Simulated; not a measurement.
# Tl3Ge2H: one candidate of a structure search, part 3 of 4

Aim: relax a trial structure of Tl3Ge2H and see where it ends.

DFT PBE, scalar-relativistic, plane waves, PAW.

## (4) Full relaxation

The end of the coarse run is made exact in the group found at a tolerance of 0.06 Å and reduced to its primitive cell.

Input file input.yaml:

```yaml
crystal:
  lattice:
    - [6.5534305524, 0.0, 0.0]
    - [-3.2767152762, 5.6754373403, 0.0]
    - [0.0, 0.0, 4.7457423429]
  atoms:
    - { symbol: Tl, position: [0.5, 0.5, 0.5] }
    - { symbol: Tl, position: [0.5, 0.0, 0.5] }
    - { symbol: Tl, position: [0.0, 0.5, 0.5] }
    - { symbol: Ge, position: [0.6666666667, 0.3333333333, 0.0] }
    - { symbol: Ge, position: [0.3333333333, 0.6666666667, 0.0] }
    - { symbol: H, position: [0.0, 0.0, 0.0] }
basis:
  ecutwfc: 420
kpoints:
  mp_grid: { grid: [6, 6, 8] }
hamiltonian:
  xc: pbe
scf:
  occupations: { method: gaussian, width: 0.1 }
output:
  forces: true
  stress: true
  eigenvalues: true
relax:
  adjacent_minimum: "off"
  f_tol: 0.01
  max_steps: 80
  cell: { stress_tol: 0.05 }
```

Launch:

```sh
$ dft run input.yaml --threads 1 --pin off --max-ram 2560MiB --backend cpu --events-out ev --progress --plain --runs-dir out
```

What it wrote:

```text
Warning: RAYON_NUM_THREADS=1 ignored (pool sized by the plan → 1); use --threads N
Engine: dft, aarch64-unknown-linux-gnu
Pseudopotentials: kind: paw
Pseudopotential: Tl, paw, valence charge 13, recommended cutoff 420 eV (normal), Tl.paw
Pseudopotential: Ge, paw, valence charge 14, recommended cutoff 420 eV (normal), Ge.paw
Pseudopotential: H, paw, valence charge 1, recommended cutoff 420 eV (normal), H.paw
Functional definition: PBE
  parameter kappa = 0.804
  parameter beta = 0.06672455060314922
  exchange = pbe_x(kappa = kappa, mu = beta*pi^2/3)
  correlation = pbe_c(beta = beta)
Crystal: 6 atoms, lattice volume = 176.511 Å³
Basis set: ecut = 420 eV, 3459 PW (Γ), exchange–correlation on 90×90×64 points (8 copies of the dense FFT grid, shifted against one another)
Bands: 41, of which v1, the nominal top of the filled ones, is band 34 counted from 1 (33 counted from 0)
Symmetry: 24 space group operations
Space group: P6/mmm (ITA 191), of the structure as read, at distance tolerance 5.6e-5 Å
k-points: 35 of 288
Non-local potential: Tl, projectors of the file, l = 0: 2, l = 1: 2, l = 2: 2, l = 3: 1
Non-local potential: Ge, projectors of the file, l = 0: 2, l = 1: 2, l = 2: 3, l = 3: 1
Non-local potential: H, projectors of the file, l = 0: 2, l = 1: 1
PAW form: soft (Blöchl's): semilocal exchange-correlation on the pseudo side does not see the compensation charge
PAW one-centre angular grid: Tl, 590 points (default); XC on 64 Gauss nodes
PAW one-centre angular grid: Ge, 590 points (default); XC on 64 Gauss nodes
PAW one-centre angular grid: H, 110 points (default); XC on 64 Gauss nodes
Initial density: superposition of atomic densities (neutral atoms: chi_scale 0, normalization atom), corrected by the library's trained network
Initial wavefunctions: pseudopotential atomic-orbital guess
Functional: x = pbe(κ = 0.804, μ = 0.2195149727645171), c = pbe(β = 0.06672455060314922)
SCF iter   1: F=—  HF=-42933.870099 eV  |F-HF|=—  |Δ(HF+E_count)|=         —  Δρ=1.76e-3  dr2=8.39e-3  ethr=1.77e-3  ⟨swp⟩=6.2  Hψ=5836  notcnv=0
preconditioner: auto → LDOS  [metal: Δε(μ)=0.086 eV  Ē_g=11.048 eV  σ=0.100 eV  W_gap=0.45  n_scr=32 (ndim 8)  ℏωp=19.4 eV  f_vac=0.075  D(μ)=3.11/eV (n_scr^D=20)  β→1.0]
SCF iter   2: F=—  HF=-42933.870705 eV  |F-HF|=—  |Δ(HF+E_count)|=   6.06e-4  Δρ=1.07e-3  dr2=2.40e-3  ethr=1.23e-5  ⟨swp⟩=2.0  Hψ=2582  notcnv=0  defer=5
SCF iter   3: F=—  HF=-42933.870630 eV  |F-HF|=—  |Δ(HF+E_count)|=   7.48e-5  Δρ=5.46e-4  dr2=5.34e-4  ethr=3.53e-6  ⟨swp⟩=2.0  Hψ=2219  notcnv=0  defer=5
SCF iter   4: F=—  HF=-42933.870499 eV  |F-HF|=—  |Δ(HF+E_count)|=   1.31e-4  Δρ=1.37e-4  dr2=3.68e-5  ethr=7.86e-7  ⟨swp⟩=2.0  Hψ=2235  notcnv=0  defer=5
SCF iter   5: F=—  HF=-42933.870490 eV  |F-HF|=—  |Δ(HF+E_count)|=   8.96e-6  Δρ=2.82e-5  dr2=1.47e-6  ethr=5.41e-8  ⟨swp⟩=2.0  Hψ=2225  notcnv=0  defer=5
SCF iter   6: F=—  HF=-42933.870491 eV  |F-HF|=—  |Δ(HF+E_count)|=   7.22e-7  Δρ=1.19e-5  dr2=1.63e-7  ethr=2.16e-9  ⟨swp⟩=2.0  Hψ=2593  notcnv=0  defer=5
SCF iter   7: F=-42933.870491 eV  HF=-42933.870491 eV  |F-HF|=6.81e-9  |Δ(HF+E_count)|=   6.21e-8  Δρ=1.60e-6  dr2=4.65e-9  ethr=1.47e-10  ⟨swp⟩=8.6  Hψ=5219  notcnv=0
SCF 1 converged in 7 iterations: F = -42933.870491 eV  dr2 = 4.65e-9
relax step   1: F+E_penalty+E_count = -42933.87049095 eV  Δ(F+E_penalty+E_count) = +0.000e0 eV  max|allowed force component| = 1.280e-16 eV/Å  Δτ_max = 0.0000 Å  P = +0.121 GPa  Ω = 176.511 Å³  (7 SCF iters, dr2 threshold 1.00e-7 eV, accepted)
Crystal: 6 atoms, lattice volume = 177.901 Å³
Initial density: handed on by an earlier stage of this run
Initial wavefunctions: those handed on with the density
iter 1 solved again at ethr=6.69e-6 eV; its pass at ethr=3.10e-3 eV (dr2=4.55e-3 eV) is discarded
SCF iter   1: F=—  HF=-42933.906666 eV  |F-HF|=—  |Δ(HF+E_count)|=         —  Δρ=9.36e-4  dr2=4.61e-3  ethr=6.69e-6  ⟨swp⟩=2.1  Hψ=7589  notcnv=0
preconditioner: auto → LDOS  [metal: Δε(μ)=0.061 eV  Ē_g=11.077 eV  σ=0.100 eV  W_gap=0.33  n_scr=44 (ndim 8)  ℏωp=19.3 eV  f_vac=0.078  D(μ)=2.96/eV (n_scr^D=20)  β→1.0]
SCF iter   2: F=—  HF=-42933.905505 eV  |F-HF|=—  |Δ(HF+E_count)|=   1.16e-3  Δρ=2.34e-4  dr2=1.11e-4  ethr=6.69e-6  ⟨swp⟩=2.0  Hψ=1701  notcnv=0
SCF iter   3: F=—  HF=-42933.905510 eV  |F-HF|=—  |Δ(HF+E_count)|=   4.73e-6  Δρ=1.14e-4  dr2=2.80e-5  ethr=1.64e-7  ⟨swp⟩=2.0  Hψ=2380  notcnv=0
SCF iter   4: F=—  HF=-42933.905501 eV  |F-HF|=—  |Δ(HF+E_count)|=   8.03e-6  Δρ=3.01e-5  dr2=1.52e-6  ethr=4.11e-8  ⟨swp⟩=2.0  Hψ=2630  notcnv=0
SCF iter   5: F=-42933.905501 eV  HF=-42933.905501 eV  |F-HF|=2.97e-8  |Δ(HF+E_count)|=   4.19e-7  Δρ=7.19e-6  dr2=1.07e-7  ethr=8.82e-10  ⟨swp⟩=6.0  Hψ=5790  notcnv=0
SCF 2 converged in 5 iterations: F = -42933.905501 eV  dr2 = 1.07e-7
relax step   2: F+E_penalty+E_count = -42933.90550103 eV  Δ(F+E_penalty+E_count) = -3.501e-2 eV  max|allowed force component| = 1.665e-16 eV/Å  Δτ_max = 0.0000 Å  P = +0.100 GPa  Ω = 177.901 Å³  energy of the carried Pulay correction = -3.228e-4 eV  (5 SCF iters, dr2 threshold 6.00e-7 eV, accepted)
Crystal: 6 atoms, lattice volume = 180.352 Å³
Basis set: ecut = 420 eV, 3555 PW (Γ), exchange–correlation on 90×90×64 points (8 copies of the dense FFT grid, shifted against one another)
iter 1 solved again at ethr=3.72e-5 eV; its pass at ethr=3.10e-3 eV (dr2=2.53e-2 eV) is discarded
SCF iter   1: F=—  HF=-42933.970251 eV  |F-HF|=—  |Δ(HF+E_count)|=         —  Δρ=2.34e-3  dr2=2.53e-2  ethr=3.72e-5  ⟨swp⟩=2.1  Hψ=8013  notcnv=0
preconditioner: auto → LDOS  [metal: Δε(μ)=0.047 eV  Ē_g=11.097 eV  σ=0.100 eV  W_gap=0.26  n_scr=44 (ndim 8)  ℏωp=19.2 eV  f_vac=0.093  D(μ)=3.11/eV (n_scr^D=8)  β→1.0]
SCF iter   2: F=—  HF=-42933.964421 eV  |F-HF|=—  |Δ(HF+E_count)|=   5.83e-3  Δρ=6.48e-4  dr2=1.06e-3  ethr=3.72e-5  ⟨swp⟩=2.0  Hψ=1698  notcnv=0
SCF iter   3: F=—  HF=-42933.964551 eV  |F-HF|=—  |Δ(HF+E_count)|=   1.30e-4  Δρ=4.68e-4  dr2=4.29e-4  ethr=1.56e-6  ⟨swp⟩=2.0  Hψ=2281  notcnv=0
SCF iter   4: F=—  HF=-42933.964354 eV  |F-HF|=—  |Δ(HF+E_count)|=   1.97e-4  Δρ=5.86e-5  dr2=5.55e-6  ethr=6.31e-7  ⟨swp⟩=2.0  Hψ=2267  notcnv=0
SCF iter   5: F=—  HF=-42933.964359 eV  |F-HF|=—  |Δ(HF+E_count)|=   4.95e-6  Δρ=2.00e-5  dr2=6.71e-7  ethr=8.82e-10  ⟨swp⟩=7.3  Hψ=6492  notcnv=0
SCF iter   6: F=-42933.964358 eV  HF=-42933.964358 eV  |F-HF|=1.16e-8  |Δ(HF+E_count)|=   4.34e-7  Δρ=8.11e-6  dr2=1.49e-7  ethr=8.82e-10  ⟨swp⟩=4.9  Hψ=5737  notcnv=0
SCF 3 converged in 6 iterations: F = -42933.964358 eV  dr2 = 1.49e-7
relax step   3: F+E_penalty+E_count = -42933.96435817 eV  Δ(F+E_penalty+E_count) = -5.886e-2 eV  max|allowed force component| = 5.860e-17 eV/Å  Δτ_max = 0.0000 Å  P = +0.305 GPa  Ω = 180.352 Å³  energy of the carried Pulay correction = -8.874e-4 eV  (6 SCF iters, dr2 threshold 6.00e-7 eV, accepted)
[... from here on, the SCF cycles and remarks between the steps are left out ...]
relax step   4: F+E_penalty+E_count = -42933.98230735 eV  Δ(F+E_penalty+E_count) = -1.795e-2 eV  max|allowed force component| = 9.252e-17 eV/Å  Δτ_max = 0.0000 Å  P = -0.394 GPa  Ω = 186.736 Å³  energy of the carried Pulay correction = -2.314e-3 eV  (6 SCF iters, dr2 threshold 4.82e-7 eV, accepted)
relax step   5: F+E_penalty+E_count = -42934.04183944 eV  Δ(F+E_penalty+E_count) = -5.953e-2 eV  max|allowed force component| = 1.002e-16 eV/Å  Δτ_max = 0.0000 Å  P = +0.382 GPa  Ω = 184.157 Å³  energy of the carried Pulay correction = -1.748e-3 eV  (6 SCF iters, dr2 threshold 6.00e-7 eV, accepted)
relax step   6: F+E_penalty+E_count = -42934.04423539 eV  Δ(F+E_penalty+E_count) = -2.396e-3 eV  max|allowed force component| = 1.862e-16 eV/Å  Δτ_max = 0.0000 Å  P = -0.086 GPa  Ω = 188.066 Å³  energy of the carried Pulay correction = -2.609e-3 eV  (5 SCF iters, dr2 threshold 3.75e-7 eV, accepted)
relax step   7: F+E_penalty+E_count = -42934.04478815 eV  Δ(F+E_penalty+E_count) = -5.528e-4 eV  max|allowed force component| = 9.098e-17 eV/Å  Δτ_max = 0.0000 Å  P = -0.016 GPa  Ω = 187.226 Å³  energy of the carried Pulay correction = -2.426e-3 eV  (5 SCF iters, dr2 threshold 3.10e-8 eV, accepted)
relax step   8: F+E_penalty+E_count = -42934.05533902 eV  Δ(F+E_penalty+E_count) = -1.055e-2 eV  max|allowed force component| = 8.018e-17 eV/Å  Δτ_max = 0.0000 Å  P = +0.080 GPa  Ω = 187.226 Å³  stress off target by 1.46e-1 GPa  SCF on the basis re-selected at this cell (its energy is not comparable with the rows above)  (9 SCF iters)
relax step   9: F+E_penalty+E_count = -42934.05647910 eV  Δ(F+E_penalty+E_count) = -1.140e-3 eV  max|allowed force component| = 9.830e-18 eV/Å  Δτ_max = 0.0000 Å  P = +0.032 GPa  Ω = 188.231 Å³  energy of the carried Pulay correction = -2.316e-4 eV  (5 SCF iters, dr2 threshold 5.34e-8 eV, accepted)
relax step  10: F+E_penalty+E_count = -42934.05651041 eV  Δ(F+E_penalty+E_count) = -3.130e-5 eV  max|allowed force component| = 1.326e-16 eV/Å  Δτ_max = 0.0000 Å  P = -0.004 GPa  Ω = 188.794 Å³  energy of the carried Pulay correction = -3.634e-4 eV  (5 SCF iters, dr2 threshold 6.73e-9 eV, accepted)
iter 1 solved again at ethr=5.50e-8 eV; its pass at ethr=3.10e-3 eV (dr2=3.74e-5 eV) is discarded
SCF iter   1: F=—  HF=-42934.047848 eV  |F-HF|=—  |Δ(HF+E_count)|=         —  Δρ=3.15e-4  dr2=1.18e-5  ethr=5.50e-8  ⟨swp⟩=3.3  Hψ=9547  notcnv=0
preconditioner: auto → LDOS  [metal: Δε(μ)=0.019 eV  Ē_g=11.135 eV  σ=0.100 eV  W_gap=0.10  n_scr=32 (ndim 8)  ℏωp=18.7 eV  f_vac=0.159  D(μ)=4.14/eV (n_scr^D=32)  β→1.0]
SCF iter   2: F=—  HF=-42934.056975 eV  |F-HF|=—  |Δ(HF+E_count)|=   9.13e-3  Δρ=3.71e-5  dr2=1.33e-5  ethr=1.74e-8  ⟨swp⟩=2.9  Hψ=2165  notcnv=0
SCF iter   3: F=—  HF=-42934.056978 eV  |F-HF|=—  |Δ(HF+E_count)|=   3.08e-6  Δρ=9.40e-6  dr2=1.03e-6  ethr=1.74e-8  ⟨swp⟩=1.7  Hψ=1462  notcnv=0
SCF iter   4: F=—  HF=-42934.056887 eV  |F-HF|=—  |Δ(HF+E_count)|=   9.03e-5  Δρ=5.61e-6  dr2=1.23e-7  ethr=1.52e-9  ⟨swp⟩=2.0  Hψ=1599  notcnv=0
SCF iter   5: F=—  HF=-42934.056888 eV  |F-HF|=—  |Δ(HF+E_count)|=   2.52e-8  Δρ=3.42e-6  dr2=2.29e-8  ethr=1.81e-10  ⟨swp⟩=2.0  Hψ=2254  notcnv=0
SCF iter   6: F=—  HF=-42934.056888 eV  |F-HF|=—  |Δ(HF+E_count)|=   6.80e-9  Δρ=6.26e-7  dr2=6.40e-10  ethr=3.37e-11  ⟨swp⟩=2.0  Hψ=2257  notcnv=0
SCF iter   7: F=-42934.056888 eV  HF=-42934.056888 eV  |F-HF|=0.00e0  |Δ(HF+E_count)|=   1.63e-9  Δρ=1.89e-7  dr2=5.82e-11  ethr=1.00e-12  ⟨swp⟩=3.1  Hψ=5968  notcnv=0
SCF 11 converged in 7 iterations: F = -42934.056888 eV  dr2 = 5.82e-11
relax step  11: F+E_penalty+E_count = -42934.05688750 eV  Δ(F+E_penalty+E_count) = -3.771e-4 eV  max|allowed force component| = 1.573e-16 eV/Å  Δτ_max = 0.0000 Å  P = -0.005 GPa  Ω = 188.794 Å³  stress off target by 8.87e-3 GPa  SCF on the basis re-selected at this cell (its energy is not comparable with the rows above)  (7 SCF iters)
basis re-selected at this cell: Δ(F+E_penalty+E_count) = -3.771e-4 eV, ΔP = -0.001 GPa vs the last step (what re-selecting the basis moved, of the pressure what is left beyond the Pulay correction that the steps carried, after the strain that the cell walked since its last selection, with what the two solves' SCF thresholds leave and, on support functions, any second-order correction that the steps lacked; it is no measure of the basis error at this ecutwfc). This SCF's stress stands 8.87e-3 GPa from its target on what of the cell is left free (relax.cell.stress_tol is 5.00e-2 GPa) and its largest allowed force component is 1.57e-16 eV/Å (relax.f_tol is 1.00e-2 eV/Å): within both
SCF converged after 7 iterations
Free energy (F): -42934.056888 eV
Harris-Foulkes:  -42934.056888 eV  (|F-HF|=0.00e0)
Internal energy: -42934.036199 eV  (E = F + TS)
E sigma→0 (E₀):  -42934.046543 eV
Entropy (-TS):   -0.020688 eV (-3.448 meV/atom)
Fermi energy:    5.236376 eV
--- Per-component energies (eV) ---
  E_band       = -552.176391
  E_kinetic    = 1230.789069
  E_local      = -10307.297037  (includes V_loc(G=0)·N_el)
  E_nonlocal   = 1782.725457
  E_hartree    = 4368.134187
  E_xc         = -847.333863
  E_vxc        = -560.390886  (∫ρ·V_xc dr)
  E_paw        = -34527.181314  (= ΣΔE_a)
  E_vpaw       = -1434.270659  (= ΣTr[D̂ρ^β])
  E_aug_tail   = -0.000165  (compensation charges beyond the density's cutoff)
  E_ewald      = -4633.872534
  E_smearing   = -0.020688  (= −TS)
  E_closure    = 0.000000  (closes the sum)
  Σ components = -42934.056888   (vs F -42934.056888, Δ=0.00e0)
--- Forces (eV/Å), atoms counted from 1 ---
  atom   1  Tl    -0.00000000     0.00000000     0.00000000
  atom   2  Tl    -0.00000000     0.00000000     0.00000000
  atom   3  Tl    -0.00000000    -0.00000000     0.00000000
  atom   4  Ge     0.00000000     0.00000000    -0.00000000
  atom   5  Ge    -0.00000000    -0.00000000     0.00000000
  atom   6  H      0.00000000     0.00000000     0.00000000
  max |Σ_I F_I| component: 1.85e-17 eV/Å
--- Stress (GPa, compression-positive) ---
       -0.002981      -0.000000      -0.000000
       -0.000000      -0.002981      -0.000000
       -0.000000      -0.000000      -0.008874
  P = ⅓ Tr σ = -0.0049 GPa (-0.049 kbar)
--- Band table (eV; the first three rows and the last of 35) ---
  k-point 0: bands = ["-19.2980", "-19.2980", "-19.2966", "-19.2966", "-19.2942", "-19.2922", "-19.2910", "-19.2910", "-19.2890", "-19.2890", "-6.6532", "-6.3611", "-6.3118", "-6.3118", "-6.2967", "-6.1868", "-6.1868", "-6.1439", "-6.1439", "-6.0607", "-6.0607", "-6.0367", "-6.0126", "-6.0126", "-5.9299", "-4.7033", "-3.2004", "-0.8212", "-0.8212", "2.9189", "3.5451", "3.5451", "4.3984", "4.8004", "7.1270", "7.6891", "8.0320", "8.0320", "8.6162", "8.6162", "9.6264"]
  k-point 1: bands = ["-19.2979", "-19.2979", "-19.2971", "-19.2971", "-19.2933", "-19.2915", "-19.2908", "-19.2908", "-19.2891", "-19.2891", "-6.6140", "-6.4311", "-6.3093", "-6.3093", "-6.2747", "-6.1674", "-6.1674", "-6.1595", "-6.1595", "-6.0675", "-6.0675", "-6.0419", "-6.0049", "-6.0049", "-5.9296", "-4.6093", "-2.9805", "-0.6968", "-0.6968", "1.7334", "3.7255", "3.7255", "4.5996", "5.3504", "5.8022", "7.0413", "7.0413", "8.1021", "8.1021", "9.6431", "10.5183"]
  k-point 2: bands = ["-19.2982", "-19.2982", "-19.2977", "-19.2977", "-19.2913", "-19.2906", "-19.2906", "-19.2899", "-19.2892", "-19.2892", "-6.5793", "-6.5336", "-6.3035", "-6.3035", "-6.2131", "-6.1972", "-6.1972", "-6.1277", "-6.1277", "-6.0832", "-6.0832", "-6.0545", "-5.9791", "-5.9791", "-5.9288", "-4.2985", "-2.3974", "-0.3272", "-0.3272", "0.0998", "3.5576", "4.2508", "4.2508", "4.7731", "5.1838", "5.1838", "7.2141", "8.0680", "8.0680", "10.6176", "10.6176"]
  k-point 34: bands = ["-19.2997", "-19.2986", "-19.2986", "-19.2974", "-19.2908", "-19.2902", "-19.2902", "-19.2889", "-19.2877", "-19.2877", "-6.5193", "-6.5193", "-6.2547", "-6.2547", "-6.2510", "-6.2071", "-6.1497", "-6.1230", "-6.1230", "-6.1083", "-6.1083", "-6.0924", "-6.0253", "-6.0253", "-5.9620", "-2.2736", "-2.2736", "-1.4605", "-1.4605", "0.4371", "2.8115", "4.5734", "4.5734", "4.7367", "4.7367", "5.2051", "6.7442", "6.9025", "8.8226", "8.8226", "9.2314"]
--- Relaxed structure (9 steps of the walk, 9 accepted, 2 SCFs on fresh bases) ---
  F+E_penalty+E_count = -42934.05688750 eV   max|allowed force component| = 1.573e-16 eV/Å   (the final SCF, on the basis selected at the relaxed cell)
  cell:  # Å, volume = 188.7942 Å³
    - [7.297361042731187, 4.950029697780515e-33, -1.8750112491592856e-35]
    - [-3.6486805213655935, 6.319700043592107, 2.8997521822390888e-33]
    - [-1.357811028500552e-35, 2.4169036307309822e-33, 4.093796941814977]
  atoms:
    - { symbol: Tl, position: [0.5, 0.5, 0.5] }
    - { symbol: Tl, position: [0.49999999999999994, -2.625208798655827e-34, 0.5] }
    - { symbol: Tl, position: [2.7755575615628914e-17, 0.5, 0.5] }
    - { symbol: Ge, position: [0.6666666666666667, 0.33333333333333337, 0.0] }
    - { symbol: Ge, position: [0.33333333333333337, 0.6666666666666669, 0.0] }
    - { symbol: H, position: [1.4855664633652312e-33, -2.370700225716124e-34, -3.2944368572595385e-83] }
```

Wall time 2.8 min (1 thread of Arm Neoverse V1, shared host); peak memory 0.55 GiB.

The steps of the relaxation:

| step | energy from step 1 (eV/cell) | largest force component (eV/Å) | pressure (GPa) | volume (Å³) |
| --- | --- | --- | --- | --- |
| 1 | 0.0000 | 0.0000 | 0.12 | 176.51 |
| 2 | -0.0350 | 0.0000 | 0.10 | 177.90 |
| 3 | -0.0939 | 0.0000 | 0.31 | 180.35 |
| 4 | -0.1118 | 0.0000 | -0.39 | 186.74 |
| 5 | -0.1713 | 0.0000 | 0.38 | 184.16 |
| 6 | -0.1737 | 0.0000 | -0.09 | 188.07 |
| 7 | -0.1743 | 0.0000 | -0.02 | 187.23 |
| 8 | -0.1848 | 0.0000 | 0.08 | 187.23 |
| 9 | -0.1860 | 0.0000 | 0.03 | 188.23 |
| 10 | -0.1860 | 0.0000 | 0.00 | 188.79 |
| 11 | -0.1864 | 0.0000 | 0.00 | 188.79 |

Step 1 is the start. Steps 8, 11 each repeat the geometry before them on a plane-wave basis chosen anew, so the energy can jump there without any move.

|  | before | after | change |
| --- | --- | --- | --- |
| a (Å) | 6.553 | 7.297 | +11.4 % |
| b (Å) | 6.553 | 7.297 | +11.4 % |
| c (Å) | 4.746 | 4.094 | -13.7 % |
| volume (Å³/atom) | 29.42 | 31.47 | +7.0 % |
| shortest distance (Å) | 3.035 | 2.937 | -3.2 % |
| space group (0.01 Å) | P6/mmm | P6/mmm | same |

The run keeps the 24 symmetry operations of the start, so it could not have lowered the symmetry.

## (5) Changing settings: dispersion d4

input.yaml, as its differences from that of step 4:

```diff
@@ -2,5 +2,5 @@
   lattice:
-    - [6.5534305524, 0.0, 0.0]
-    - [-3.2767152762, 5.6754373403, 0.0]
-    - [0.0, 0.0, 4.7457423429]
+    - [7.2973610427, 0.0, 0.0]
+    - [-3.6486805214, 6.3197000436, 0.0]
+    - [0.0, 0.0, 4.0937969418]
   atoms:
@@ -18,2 +18,3 @@
   xc: pbe
+  dispersion: d4
 scf:
@@ -22,8 +23,3 @@
   forces: true
+  eigenvalues: true
   stress: true
-  eigenvalues: true
-relax:
-  adjacent_minimum: "off"
-  f_tol: 0.01
-  max_steps: 80
-  cell: { stress_tol: 0.05 }
```

Launch:

```sh
$ dft run input.yaml --threads 1 --pin off --max-ram 2560MiB --backend cpu --events-out ev --progress --plain --runs-dir out
```

What it wrote, cut to the lines that bear on the results:

```text
Warning: RAYON_NUM_THREADS=1 ignored (pool sized by the plan → 1); use --threads N
[...]
[... 5 set-up lines as earlier in the session ...]
[...]
Crystal: 6 atoms, lattice volume = 188.794 Å³
[...]
  atom   3  Tl     0.00000000     0.00000000     0.00000000
  atom   4  Ge    -0.00000000    -0.00000000     0.00000000
  atom   5  Ge     0.00000000     0.00000000     0.00000000
  atom   6  H      0.00000000    -0.00000000     0.00000000
[...]
--- Stress (GPa, compression-positive) ---
       -1.172492      -0.000000       0.000000
       -0.000000      -1.172492       0.000000
        0.000000       0.000000      -1.135520
  P = ⅓ Tr σ = -1.1602 GPa (-11.602 kbar)
--- Band table (eV; the first three rows and the last of 35) ---
[...]
```

Wall time 17 s (1 thread of Arm Neoverse V1, shared host); peak memory 0.52 GiB.

| run | ending | energy change | pressure (GPa) | gap (eV) | force (eV/Å) | cycles | time |
| --- | --- | --- | --- | --- | --- | --- | --- |
| step 4 | converged | 0 | 0.0 | 0.00 | 0.00 | - | 2.8 min |
| variant | converged | -223.4 meV/atom (offset of the dispersion model) | -1.2 | 0.00 | 0.00 | 8 | 17 s |

Changing the dispersion term moves the energy by -223.4 meV/atom, and the pressure goes from 0.0 to -1.2 GPa. The dispersion term adds attraction between atoms and pulls the pressure down.

[end of part 3 of 4]
